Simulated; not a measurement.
GeCN2 and its elements, a formation energy from the elements

Run with an electronic-structure code through its Python package.

The script, `formation.py`:
```python
'''Is GeCN2 bound against its elements, after relaxing atoms and volume at fixed cell shape.'''

from collections import Counter
import warnings

import dft as az
import numpy as np

PHASES = {
    'GeCN2': (
        [(1.79379, 1.035645, 4.921957), (-1.79379, 1.035645, 4.921957), (0.0, -2.071291, 4.921957)],
        [
            ('Ge', (0.0, 0.0, 0.0)),
            ('C', (0.5, 0.5, 0.5)),
            ('N', (0.416096, 0.416096, 0.416096)),
            ('N', (0.583904, 0.583904, 0.583904)),
        ],
    ),
    'Ge': (
        [(0.0, 2.82891, 2.82891), (2.82891, 0.0, 2.82891), (2.82891, 2.82891, 0.0)],
        [
            ('Ge', (0.0, 0.0, 0.0)),
            ('Ge', (0.25, 0.25, 0.25)),
        ],
    ),
    'C': (
        [(1.228029, 0.709003, 3.347011), (-1.228029, 0.709003, 3.347011), (0.0, -1.418005, 3.347011)],
        [
            ('C', (0.836, 0.836, 0.836)),
            ('C', (0.164, 0.164, 0.164)),
        ],
    ),
    'N2': (
        [(9.0, 0.0, 0.0), (0.0, 9.5, 0.0), (0.0, 0.0, 10.0)],
        [
            ('N', (0.5, 0.5, 0.4445)),
            ('N', (0.5, 0.5, 0.5555)),
        ],
    ),
}


def build(vectors, sites):
    crystal = az.Crystal(lattice=az.Lattice.of(vectors))
    for symbol, position in sites:
        crystal = crystal.atom(symbol, position)
    return crystal

GASES = {'N2'}


def ground_state(name, crystal):
    calc = (
        crystal.calculation()
        .functional('pbesol')
        .basis(520)
        .kpoints(spacing=0.14)
        .occupations('cold', width=0.05)
        .stress()
    )
    if name in GASES:
        return calc.kpoints(1, 1, 1).relax(force_tolerance=0.03, max_steps=40).run(threads=1)
    calc = calc.relax(force_tolerance=0.03, max_steps=40, fix_cell=['shape'])
    return calc.run(threads=1)


def counts(outcome):
    return Counter(site.symbol for site in outcome.lattice.sites)

def formation_energy(outcome, mu):
    n = counts(outcome)
    return (outcome.report['energy_sigma0_ev'] - sum(k * mu[element] for element, k in n.items())) / sum(n.values())


def volume_per_atom(outcome):
    return abs(np.linalg.det(outcome.lattice.cell_ang)) / len(outcome.lattice.sites)

warnings.simplefilter('ignore')

phases = {name: build(*cell) for name, cell in PHASES.items()}

done = {}
for name, crystal in phases.items():
    done[name] = ground_state(name, crystal)
    print(f'{name}: {done[name].report["energy_sigma0_ev"]:.4f} eV, {len(done[name].lattice.sites)} atoms')

# chemical potentials of the elements at zero temperature
references = {'Ge': 'Ge', 'C': 'C', 'N': 'N2'}
mu = {element: done[name].report['energy_sigma0_ev'] / len(done[name].lattice.sites) for element, name in references.items()}

target = done['GeCN2']
heat = formation_energy(target, mu)
rows = [(name, len(o.lattice.sites), volume_per_atom(o), formation_energy(o, mu)) for name, o in done.items()]
print('     phase       atoms  V (A^3/atom)  E_form (eV/atom)')
for row in rows:
    print(f'{str(row[0]):>10}  {row[1]:10d}  {row[2]:12.3f}  {row[3]:16.4f}')
# no correction for the overbinding of the gas molecule is applied
```

```console
$ python formation.py
GeCN2: -5256.0036 eV, 4 atoms
Ge: -8506.9960 eV, 2 atoms
C: -493.3823 eV, 2 atoms
N2: -756.9544 eV, 2 atoms
     phase       atoms  V (A^3/atom)  E_form (eV/atom)
     GeCN2           4        13.105            0.2850
        Ge           2        22.854            0.0000
         C           2         8.784            0.0000
        N2           2       427.500            0.0000
```

Notes:
- Absolute energies stand on the zero of these potentials, so only differences at equal settings mean something.
- Cold and Methfessel-Paxton smearing aren't meant for a gap as narrow as their width.
- The Fermi level of a run with fixed occupations marks the highest occupied state on its mesh, not mid-gap.
- The program warned that this SCF threshold is loose for forces or stresses.
- Atoms and volume are relaxed with the cell's shape held, which in cells of lower than cubic symmetry can hide stresses and shift volumes.
- The cells come from databases of deposited and of computed structures, and not all need be stable phases.
- The compound is the structure given, not necessarily its lowest; energies are at zero temperature, with no correction for gases. A semilocal functional's error on such energies is often 0.05 to 0.1 eV an atom, and 0.1 to 0.3 eV against gases such as O2 or F2.
- The script silences warnings, which a real study should read.
- The whole script took 2.7 min on 1 thread of Arm Neoverse V1 (shared host), peak memory 0.73 GiB.
